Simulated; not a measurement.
# InGaP2: a sublattice displacement scan

This session takes InGaP2 and sets out to map the energy as every P atom is pushed off its site.

Program: an electronic-structure code. Level of theory: DFT LDA, scalar-relativistic, plane waves, PAW. These are calculated values, not measurements.

## (1) Starting point

Symmetry: R3m, No. 160, trigonal system. The conventional cell has a = 4.055 Å, b = 4.055 Å, c = 19.903 Å, α = 90.00°, β = 90.00°, γ = 120.00°. In (site symmetry 3m) has 4 P at 2.52 to 2.58 Å as nearest neighbours. Ga (site symmetry 3m) has 4 P at 2.38 to 2.45 Å as nearest neighbours. Around P (site symmetry 3m) lie 1 Ga at 2.38 Å and 3 In at 2.52 Å. P (site symmetry 3m) has 3 Ga at 2.45 Å and 1 In at 2.58 Å as nearest neighbours.

As a file:

```
CELL_PARAMETERS angstrom
2.02737 1.17050 6.63434
-2.02737 1.17050 6.63434
0.00000 -2.34101 6.63434
ATOMIC_POSITIONS crystal
In 0.50025 0.50025 0.50025
Ga 0.00022 0.00022 0.00022
P 0.11958 0.11958 0.11958
P 0.62996 0.62996 0.62996
```

Source of the structure: the Materials Project (structure only).

## (2) Quick check of gap, pressure and forces

input.yaml

```yaml
crystal:
  lattice:
    - [2.0273717651, 1.1705036343, 6.6343427726]
    - [-2.0273717651, 1.1705036343, 6.6343427726]
    - [0.0, -2.3410072687, 6.6343427726]
  atoms:
    - { symbol: In, position: [0.500247, 0.500247, 0.500247] }
    - { symbol: Ga, position: [0.000219, 0.000219, 0.000219] }
    - { symbol: P, position: [0.119575, 0.119575, 0.119575] }
    - { symbol: P, position: [0.629958, 0.629958, 0.629958] }
basis:
  ecutwfc: 300.0
kpoints:
  mp_grid: { grid: [6, 6, 6] }
hamiltonian:
  xc: lda
scf:
  occupations: { method: gaussian, width: 0.1 }
output:
  forces: true
  stress: true
  eigenvalues: true
```

The run is started by

```console
> dft run input.yaml --threads 1 --pin off --max-ram 1536MiB --backend cpu --events-out ev --progress --plain --runs-dir out
```

The program printed, cut to the lines that bear on the results:

```text
Warning: basis.ecutwfc = 300 eV is below the records' recommended 420 eV, and the density's cutoff is lower with it unless basis.ecutrho_ratio is high enough to keep the records' density cutoff: compare with a run at a higher cutoff
Warning: RAYON_NUM_THREADS=1 ignored (pool sized by the plan → 1); use --threads N
[...]
Pseudopotentials: kind: paw
Pseudopotential: In, paw, valence charge 13, recommended cutoff 420 eV (normal), In.paw
Pseudopotential: Ga, paw, valence charge 13, recommended cutoff 420 eV (normal), Ga.paw
Pseudopotential: P, paw, valence charge 5, recommended cutoff 420 eV (normal), P.paw
Functional definition: SPW92
[...]
Crystal: 4 atoms, lattice volume = 94.462 Å³
Basis set: ecut = 300 eV, 1105 PW (Γ), FFT grids on a1−a3, a2−a3, a3
Bands: 22, of which v1, the nominal top of the filled ones, is band 18 counted from 1 (17 counted from 0)
Symmetry: 6 space group operations
Space group: R3m (ITA 160), of the structure as read, at distance tolerance 4.6e-5 Å
k-points: 32 of 216 (time reversal used)
[...]
SCF iter   1: F=—  HF=-10616.813477 eV  |F-HF|=—  |Δ(HF+E_count)|=         —  Δρ=8.11e-3  dr2=5.92e-2  ethr=1.77e-3  ⟨swp⟩=6.1  Hψ=3521  notcnv=0
[...]
SCF iter   7: F=-10616.780273 eV  HF=-10616.780273 eV  |F-HF|=1.30e-8  |Δ(HF+E_count)|=   5.18e-7  Δρ=7.61e-6  dr2=5.51e-8  ethr=2.78e-10  ⟨swp⟩=5.8  Hψ=3766  notcnv=0
[...]
SCF converged after 7 iterations
Free energy (F): -10616.780273 eV
[...]
E sigma→0 (E₀):  -10616.780261 eV
Entropy (-TS):   -0.000023 eV (-0.006 meV/atom)
Fermi energy:    6.589071 eV
[...]
--- Forces (eV/Å), atoms counted from 1 ---
  atom   1  In     0.00000000    -0.00000000     0.00333809
  atom   2  Ga     0.00000000    -0.00000000     0.04595166
  atom   3  P      0.00000000    -0.00000000     0.01458881
  atom   4  P      0.00000000     0.00000000    -0.06389796
[...]
--- Stress (GPa, compression-positive) ---
       -4.347708       0.000000       0.000000
        0.000000      -4.347708       0.000000
        0.000000       0.000000      -4.492977
  P = ⅓ Tr σ = -4.3961 GPa (-43.961 kbar)
--- Band table (eV; the first three rows and the last of 32) ---
  k-point 0: bands = ["-8.5873", "-8.5356", "-8.5356", "-8.4794", "-8.4794", "-7.8370", "-7.7809", "-7.7809", "-7.6388", "-7.6388", "-5.4275", "-3.6164", "0.2249", "5.2215", "5.2215", "6.2025", "6.3935", "6.3935", "6.7675", "7.8121", "10.1077", "10.1077"]
[...]
```

Wall time 7.8 s (1 thread of Arm Neoverse N1, shared host); peak memory 0.41 GiB.

The cell is taken as given, not relaxed at this level.

## (3) The reference: the undisturbed cell on the scan's mesh

Changes to input.yaml since step 2:

```diff
@@ -17,3 +17,3 @@
 scf:
-  occupations: { method: gaussian, width: 0.1 }
+  occupations: { method: gaussian, width: 0.03 }
 output:
```

The run is started by

```console
> dft run input.yaml --threads 1 --pin off --max-ram 1536MiB --backend cpu --events-out ev --progress --plain --runs-dir out
```

The program printed, cut to the lines that bear on the results:

```text
Warning: basis.ecutwfc = 300 eV is below the records' recommended 420 eV, and the density's cutoff is lower with it unless basis.ecutrho_ratio is high enough to keep the records' density cutoff: compare with a run at a higher cutoff
Warning: RAYON_NUM_THREADS=1 ignored (pool sized by the plan → 1); use --threads N
[...]
Pseudopotentials: kind: paw
Pseudopotential: In, paw, valence charge 13, recommended cutoff 420 eV (normal), In.paw
Pseudopotential: Ga, paw, valence charge 13, recommended cutoff 420 eV (normal), Ga.paw
Pseudopotential: P, paw, valence charge 5, recommended cutoff 420 eV (normal), P.paw
Functional definition: SPW92
[...]
Crystal: 4 atoms, lattice volume = 94.462 Å³
Basis set: ecut = 300 eV, 1105 PW (Γ), FFT grids on a1−a3, a2−a3, a3
Bands: 22, of which v1, the nominal top of the filled ones, is band 18 counted from 1 (17 counted from 0)
Symmetry: 6 space group operations
Space group: R3m (ITA 160), of the structure as read, at distance tolerance 4.6e-5 Å
k-points: 32 of 216 (time reversal used)
[...]
SCF iter   1: F=—  HF=-10616.813475 eV  |F-HF|=—  |Δ(HF+E_count)|=         —  Δρ=8.11e-3  dr2=5.92e-2  ethr=1.77e-3  ⟨swp⟩=6.7  Hψ=3638  notcnv=0
[...]
SCF iter   7: F=-10616.780270 eV  HF=-10616.780270 eV  |F-HF|=1.25e-8  |Δ(HF+E_count)|=   4.89e-7  Δρ=7.47e-6  dr2=5.72e-8  ethr=2.78e-10  ⟨swp⟩=4.8  Hψ=3338  notcnv=0
[...]
SCF converged after 7 iterations
Free energy (F): -10616.780270 eV
[...]
E sigma→0 (E₀):  -10616.780270 eV
Fermi energy:    6.581310 eV
[...]
--- Forces (eV/Å), atoms counted from 1 ---
  atom   1  In     0.00000000    -0.00000000     0.00322095
  atom   2  Ga     0.00000000    -0.00000000     0.04603114
  atom   3  P      0.00000000    -0.00000000     0.01461383
  atom   4  P      0.00000000     0.00000000    -0.06388750
[...]
--- Stress (GPa, compression-positive) ---
       -4.348152       0.000000       0.000000
        0.000000      -4.348152       0.000000
       -0.000000       0.000000      -4.493571
  P = ⅓ Tr σ = -4.3966 GPa (-43.966 kbar)
--- Band table (eV; the first three rows and the last of 32) ---
[... band rows left out ...]
[...]
```

It took 8.3 s on 1 thread of Arm Neoverse N1, shared host; peak memory 0.41 GiB.

The reference gives a free energy of -10616.7803 eV, pressure -4.40 GPa, largest force 0.064 eV/Å and gap on the mesh 0.37 eV.

## (4) The scan: a sublattice displacement scan

Every P atom is moved by x along the Cartesian unit vector (0.000, 0.000, -1.000); the cell and all other atoms stay fixed. Forces below are components along that vector, summed over the moved atoms.

## (5) x = -0.300 Å

Changes to input.yaml since step 3:

```diff
@@ -8,4 +8,4 @@
     - { symbol: Ga, position: [0.000219, 0.000219, 0.000219] }
-    - { symbol: P, position: [0.119575, 0.119575, 0.119575] }
-    - { symbol: P, position: [0.629958, 0.629958, 0.629958] }
+    - { symbol: P, position: [0.1346480831, 0.1346480831, 0.1346480831] }
+    - { symbol: P, position: [0.6450310831, 0.6450310831, 0.6450310831] }
 basis:
```

The run is started by

```console
> dft run input.yaml --threads 1 --pin off --max-ram 1536MiB --backend cpu --events-out ev --progress --plain --runs-dir out
```

The program printed, cut to the lines that bear on the results:

```text
Warning: basis.ecutwfc = 300 eV is below the records' recommended 420 eV, and the density's cutoff is lower with it unless basis.ecutrho_ratio is high enough to keep the records' density cutoff: compare with a run at a higher cutoff
Warning: RAYON_NUM_THREADS=1 ignored (pool sized by the plan → 1); use --threads N
[...]
Pseudopotentials: kind: paw
Pseudopotential: In, paw, valence charge 13, recommended cutoff 420 eV (normal), In.paw
Pseudopotential: Ga, paw, valence charge 13, recommended cutoff 420 eV (normal), Ga.paw
Pseudopotential: P, paw, valence charge 5, recommended cutoff 420 eV (normal), P.paw
Functional definition: SPW92
[...]
Crystal: 4 atoms, lattice volume = 94.462 Å³
Basis set: ecut = 300 eV, 1105 PW (Γ), FFT grids on a1−a3, a2−a3, a3
Bands: 22, of which v1, the nominal top of the filled ones, is band 18 counted from 1 (17 counted from 0)
Symmetry: 6 space group operations
Space group: R3m (ITA 160), of the structure as read, at distance tolerance 4.6e-5 Å
k-points: 32 of 216 (time reversal used)
[...]
SCF iter   1: F=—  HF=-10616.299634 eV  |F-HF|=—  |Δ(HF+E_count)|=         —  Δρ=8.27e-3  dr2=6.21e-2  ethr=1.77e-3  ⟨swp⟩=6.6  Hψ=3743  notcnv=0
[...]
SCF iter   7: F=-10616.266573 eV  HF=-10616.266573 eV  |F-HF|=1.28e-9  |Δ(HF+E_count)|=   1.04e-7  Δρ=9.13e-6  dr2=5.40e-8  ethr=2.78e-10  ⟨swp⟩=4.5  Hψ=3391  notcnv=0
[...]
SCF converged after 7 iterations
Free energy (F): -10616.266573 eV
[...]
E sigma→0 (E₀):  -10616.266573 eV
Fermi energy:    6.622734 eV
[...]
--- Forces (eV/Å), atoms counted from 1 ---
  atom   1  In     0.00000000    -0.00000000     1.39015746
  atom   2  Ga     0.00000000    -0.00000000     1.35251712
  atom   3  P      0.00000000     0.00000000    -1.44384721
  atom   4  P      0.00000000     0.00000000    -1.29882515
[...]
--- Stress (GPa, compression-positive) ---
       -0.742680       0.000000       0.000000
        0.000000      -0.742680       0.000000
        0.000000       0.000000      -6.770409
  P = ⅓ Tr σ = -2.7519 GPa (-27.519 kbar)
--- Band table (eV; the first three rows and the last of 32) ---
[... band rows left out ...]
[...]
```

Run time: 8.3 s. Hardware: 1 thread of Arm Neoverse N1, shared host; peak memory 0.41 GiB.

## (6) Point x = 0.225 Å

Changes to input.yaml since step 5:

```diff
@@ -8,4 +8,4 @@
     - { symbol: Ga, position: [0.000219, 0.000219, 0.000219] }
-    - { symbol: P, position: [0.1346480831, 0.1346480831, 0.1346480831] }
-    - { symbol: P, position: [0.6450310831, 0.6450310831, 0.6450310831] }
+    - { symbol: P, position: [0.1082701877, 0.1082701877, 0.1082701877] }
+    - { symbol: P, position: [0.6186531877, 0.6186531877, 0.6186531877] }
 basis:
```

The run is started by

```console
> dft run input.yaml --threads 1 --pin off --max-ram 1536MiB --backend cpu --events-out ev --progress --plain --runs-dir out
```

The program printed, cut to the lines that bear on the results:

```text
Warning: basis.ecutwfc = 300 eV is below the records' recommended 420 eV, and the density's cutoff is lower with it unless basis.ecutrho_ratio is high enough to keep the records' density cutoff: compare with a run at a higher cutoff
Warning: RAYON_NUM_THREADS=1 ignored (pool sized by the plan → 1); use --threads N
[...]
Pseudopotentials: kind: paw
Pseudopotential: In, paw, valence charge 13, recommended cutoff 420 eV (normal), In.paw
Pseudopotential: Ga, paw, valence charge 13, recommended cutoff 420 eV (normal), Ga.paw
Pseudopotential: P, paw, valence charge 5, recommended cutoff 420 eV (normal), P.paw
Functional definition: SPW92
[...]
Crystal: 4 atoms, lattice volume = 94.462 Å³
Basis set: ecut = 300 eV, 1105 PW (Γ), FFT grids on a1−a3, a2−a3, a3
Bands: 22, of which v1, the nominal top of the filled ones, is band 18 counted from 1 (17 counted from 0)
Symmetry: 6 space group operations
Space group: R3m (ITA 160), of the structure as read, at distance tolerance 4.6e-5 Å
k-points: 32 of 216 (time reversal used)
[...]
SCF iter   1: F=—  HF=-10616.301957 eV  |F-HF|=—  |Δ(HF+E_count)|=         —  Δρ=8.19e-3  dr2=5.73e-2  ethr=1.77e-3  ⟨swp⟩=6.6  Hψ=3759  notcnv=0
[...]
SCF iter   7: F=-10616.270333 eV  HF=-10616.270333 eV  |F-HF|=7.26e-9  |Δ(HF+E_count)|=   8.65e-8  Δρ=9.50e-6  dr2=5.98e-8  ethr=2.78e-10  ⟨swp⟩=4.7  Hψ=3527  notcnv=0
[...]
SCF converged after 7 iterations
Free energy (F): -10616.270333 eV
[...]
E sigma→0 (E₀):  -10616.270333 eV
Fermi energy:    6.747318 eV
[...]
--- Forces (eV/Å), atoms counted from 1 ---
  atom   1  In     0.00000000     0.00000000    -2.40375698
  atom   2  Ga     0.00000000     0.00000000    -2.77252231
  atom   3  P      0.00000000    -0.00000000     2.84948144
  atom   4  P     -0.00000000    -0.00000000     2.32680756
[...]
--- Stress (GPa, compression-positive) ---
       -6.551707       0.000000       0.000000
        0.000000      -6.551707      -0.000000
        0.000000      -0.000000       5.372373
  P = ⅓ Tr σ = -2.5770 GPa (-25.770 kbar)
--- Band table (eV; the first three rows and the last of 32) ---
[... band rows left out ...]
[...]
```

Run time: 7.8 s. Hardware: 1 thread of Arm Neoverse N1, shared host; peak memory 0.41 GiB.

## (7) Point x = -0.150 Å

Changes to input.yaml since step 6:

```diff
@@ -8,4 +8,4 @@
     - { symbol: Ga, position: [0.000219, 0.000219, 0.000219] }
-    - { symbol: P, position: [0.1082701877, 0.1082701877, 0.1082701877] }
-    - { symbol: P, position: [0.6186531877, 0.6186531877, 0.6186531877] }
+    - { symbol: P, position: [0.1271115416, 0.1271115416, 0.1271115416] }
+    - { symbol: P, position: [0.6374945416, 0.6374945416, 0.6374945416] }
 basis:
```

The run is started by

```console
> dft run input.yaml --threads 1 --pin off --max-ram 1536MiB --backend cpu --events-out ev --progress --plain --runs-dir out
```

The program printed, cut to the lines that bear on the results:

```text
Warning: basis.ecutwfc = 300 eV is below the records' recommended 420 eV, and the density's cutoff is lower with it unless basis.ecutrho_ratio is high enough to keep the records' density cutoff: compare with a run at a higher cutoff
Warning: RAYON_NUM_THREADS=1 ignored (pool sized by the plan → 1); use --threads N
[...]
Pseudopotentials: kind: paw
Pseudopotential: In, paw, valence charge 13, recommended cutoff 420 eV (normal), In.paw
Pseudopotential: Ga, paw, valence charge 13, recommended cutoff 420 eV (normal), Ga.paw
Pseudopotential: P, paw, valence charge 5, recommended cutoff 420 eV (normal), P.paw
Functional definition: SPW92
[...]
Crystal: 4 atoms, lattice volume = 94.462 Å³
Basis set: ecut = 300 eV, 1105 PW (Γ), FFT grids on a1−a3, a2−a3, a3
Bands: 22, of which v1, the nominal top of the filled ones, is band 18 counted from 1 (17 counted from 0)
Symmetry: 6 space group operations
Space group: R3m (ITA 160), of the structure as read, at distance tolerance 4.6e-5 Å
k-points: 32 of 216 (time reversal used)
[...]
SCF iter   1: F=—  HF=-10616.655832 eV  |F-HF|=—  |Δ(HF+E_count)|=         —  Δρ=8.19e-3  dr2=5.99e-2  ethr=1.77e-3  ⟨swp⟩=6.6  Hψ=3670  notcnv=0
[...]
SCF iter   7: F=-10616.622767 eV  HF=-10616.622767 eV  |F-HF|=1.24e-8  |Δ(HF+E_count)|=   8.82e-8  Δρ=7.93e-6  dr2=4.84e-8  ethr=2.78e-10  ⟨swp⟩=5.3  Hψ=3585  notcnv=0
[...]
SCF converged after 7 iterations
Free energy (F): -10616.622767 eV
[...]
E sigma→0 (E₀):  -10616.622767 eV
Fermi energy:    6.591159 eV
[...]
--- Forces (eV/Å), atoms counted from 1 ---
  atom   1  In     0.00000000    -0.00000000     0.91060272
  atom   2  Ga     0.00000000    -0.00000000     0.95848599
  atom   3  P      0.00000000     0.00000000    -0.96060698
  atom   4  P      0.00000000     0.00000000    -0.90849193
[...]
--- Stress (GPa, compression-positive) ---
       -2.487816       0.000000       0.000000
        0.000000      -2.487816       0.000000
        0.000000       0.000000      -6.585436
  P = ⅓ Tr σ = -3.8537 GPa (-38.537 kbar)
--- Band table (eV; the first three rows and the last of 32) ---
[... band rows left out ...]
[...]
```

Wall time 8.3 s (1 thread of Arm Neoverse N1, shared host); peak memory 0.41 GiB.

## (8) x = 0.075 Å

Changes to input.yaml since step 7:

```diff
@@ -8,4 +8,4 @@
     - { symbol: Ga, position: [0.000219, 0.000219, 0.000219] }
-    - { symbol: P, position: [0.1271115416, 0.1271115416, 0.1271115416] }
-    - { symbol: P, position: [0.6374945416, 0.6374945416, 0.6374945416] }
+    - { symbol: P, position: [0.1158067292, 0.1158067292, 0.1158067292] }
+    - { symbol: P, position: [0.6261897292, 0.6261897292, 0.6261897292] }
 basis:
```

The run is started by

```console
> dft run input.yaml --threads 1 --pin off --max-ram 1536MiB --backend cpu --events-out ev --progress --plain --runs-dir out
```

The program printed, cut to the lines that bear on the results:

```text
Warning: basis.ecutwfc = 300 eV is below the records' recommended 420 eV, and the density's cutoff is lower with it unless basis.ecutrho_ratio is high enough to keep the records' density cutoff: compare with a run at a higher cutoff
Warning: RAYON_NUM_THREADS=1 ignored (pool sized by the plan → 1); use --threads N
[...]
Pseudopotentials: kind: paw
Pseudopotential: In, paw, valence charge 13, recommended cutoff 420 eV (normal), In.paw
Pseudopotential: Ga, paw, valence charge 13, recommended cutoff 420 eV (normal), Ga.paw
Pseudopotential: P, paw, valence charge 5, recommended cutoff 420 eV (normal), P.paw
Functional definition: SPW92
[...]
Crystal: 4 atoms, lattice volume = 94.462 Å³
Basis set: ecut = 300 eV, 1105 PW (Γ), FFT grids on a1−a3, a2−a3, a3
Bands: 22, of which v1, the nominal top of the filled ones, is band 18 counted from 1 (17 counted from 0)
Symmetry: 6 space group operations
Space group: R3m (ITA 160), of the structure as read, at distance tolerance 4.6e-5 Å
k-points: 32 of 216 (time reversal used)
[...]
SCF iter   1: F=—  HF=-10616.768483 eV  |F-HF|=—  |Δ(HF+E_count)|=         —  Δρ=8.08e-3  dr2=5.90e-2  ethr=1.77e-3  ⟨swp⟩=6.7  Hψ=3626  notcnv=0
[...]
SCF iter   7: F=-10616.735129 eV  HF=-10616.735129 eV  |F-HF|=1.33e-8  |Δ(HF+E_count)|=   5.08e-7  Δρ=7.35e-6  dr2=5.73e-8  ethr=2.78e-10  ⟨swp⟩=4.6  Hψ=3388  notcnv=0
[...]
SCF converged after 7 iterations
Free energy (F): -10616.735129 eV
[...]
E sigma→0 (E₀):  -10616.735129 eV
Fermi energy:    6.640570 eV
[...]
--- Forces (eV/Å), atoms counted from 1 ---
  atom   1  In    -0.00000000     0.00000000    -0.63844265
  atom   2  Ga     0.00000000     0.00000000    -0.67006104
  atom   3  P      0.00000000    -0.00000000     0.74474315
  atom   4  P      0.00000000    -0.00000000     0.56374239
[...]
--- Stress (GPa, compression-positive) ---
       -5.191885       0.000000       0.000000
        0.000000      -5.191885      -0.000000
        0.000000      -0.000000      -2.338408
  P = ⅓ Tr σ = -4.2407 GPa (-42.407 kbar)
--- Band table (eV; the first three rows and the last of 32) ---
[... band rows left out ...]
[...]
```

Run time: 8.2 s. Hardware: 1 thread of Arm Neoverse N1, shared host; peak memory 0.41 GiB.

## (9) Point x = 0.300 Å

Changes to input.yaml since step 8:

```diff
@@ -8,4 +8,4 @@
     - { symbol: Ga, position: [0.000219, 0.000219, 0.000219] }
-    - { symbol: P, position: [0.1158067292, 0.1158067292, 0.1158067292] }
-    - { symbol: P, position: [0.6261897292, 0.6261897292, 0.6261897292] }
+    - { symbol: P, position: [0.1045019169, 0.1045019169, 0.1045019169] }
+    - { symbol: P, position: [0.6148849169, 0.6148849169, 0.6148849169] }
 basis:
```

The run is started by

```console
> dft run input.yaml --threads 1 --pin off --max-ram 1536MiB --backend cpu --events-out ev --progress --plain --runs-dir out
```

The program printed, cut to the lines that bear on the results:

```text
[...]
SCF converged after 7 iterations
Free energy (F): -10615.785340 eV
[...]
E sigma→0 (E₀):  -10615.785340 eV
Fermi energy:    6.787857 eV
[...]
--- Forces (eV/Å), atoms counted from 1 ---
  atom   1  In     0.00000000     0.00000000    -3.59543948
  atom   2  Ga    -0.00000000     0.00000000    -4.25975581
  atom   3  P      0.00000000    -0.00000000     4.32812773
  atom   4  P      0.00000000    -0.00000000     3.52705958
[...]
--- Stress (GPa, compression-positive) ---
       -7.016684       0.000000       0.000000
        0.000000      -7.016684      -0.000000
        0.000000      -0.000000      11.574633
  P = ⅓ Tr σ = -0.8196 GPa (-8.196 kbar)
--- Band table (eV; the first three rows and the last of 32) ---
  k-point 0: bands = ["-8.8701", "-8.6419", "-8.6419", "-8.6025", "-8.6025", "-8.2838", "-7.9579", "-7.9579", "-7.8879", "-7.8879", "-5.4275", "-3.3688", "-0.7297", "5.2836", "5.2836", "5.3286", "6.6874", "6.6874", "6.8852", "8.2775", "9.9246", "9.9246"]
[...]
```

Run time: 7.8 s. Hardware: 1 thread of Arm Neoverse N1, shared host; peak memory 0.41 GiB.

## (10) x = -0.225 Å

Changes to input.yaml since step 9:

```diff
@@ -8,4 +8,4 @@
     - { symbol: Ga, position: [0.000219, 0.000219, 0.000219] }
-    - { symbol: P, position: [0.1045019169, 0.1045019169, 0.1045019169] }
-    - { symbol: P, position: [0.6148849169, 0.6148849169, 0.6148849169] }
+    - { symbol: P, position: [0.1308798123, 0.1308798123, 0.1308798123] }
+    - { symbol: P, position: [0.6412628123, 0.6412628123, 0.6412628123] }
 basis:
```

The run is started by

```console
> dft run input.yaml --threads 1 --pin off --max-ram 1536MiB --backend cpu --events-out ev --progress --plain --runs-dir out
```

The program printed, cut to the lines that bear on the results:

```text
[...]
SCF converged after 7 iterations
Free energy (F): -10616.460983 eV
[...]
E sigma→0 (E₀):  -10616.460983 eV
Fermi energy:    6.606015 eV
[...]
--- Forces (eV/Å), atoms counted from 1 ---
  atom   1  In     0.00000000    -0.00000000     1.19953211
  atom   2  Ga     0.00000000    -0.00000000     1.20943855
  atom   3  P      0.00000000     0.00000000    -1.25335491
  atom   4  P      0.00000000     0.00000000    -1.15562131
[...]
--- Stress (GPa, compression-positive) ---
       -1.574678       0.000000       0.000000
        0.000000      -1.574678       0.000000
        0.000000       0.000000      -6.851143
  P = ⅓ Tr σ = -3.3335 GPa (-33.335 kbar)
--- Band table (eV; the first three rows and the last of 32) ---
  k-point 0: bands = ["-8.6743", "-8.6388", "-8.6388", "-8.5722", "-8.5722", "-7.8876", "-7.8656", "-7.8656", "-7.6709", "-7.6709", "-5.4265", "-3.8470", "0.9736", "5.1061", "5.1061", "6.1460", "6.1460", "6.4143", "6.7977", "7.6364", "10.0439", "10.1688"]
[...]
```

Wall time 8.2 s (1 thread of Arm Neoverse N1, shared host); peak memory 0.41 GiB.

(Continued in part 2 of 2.)
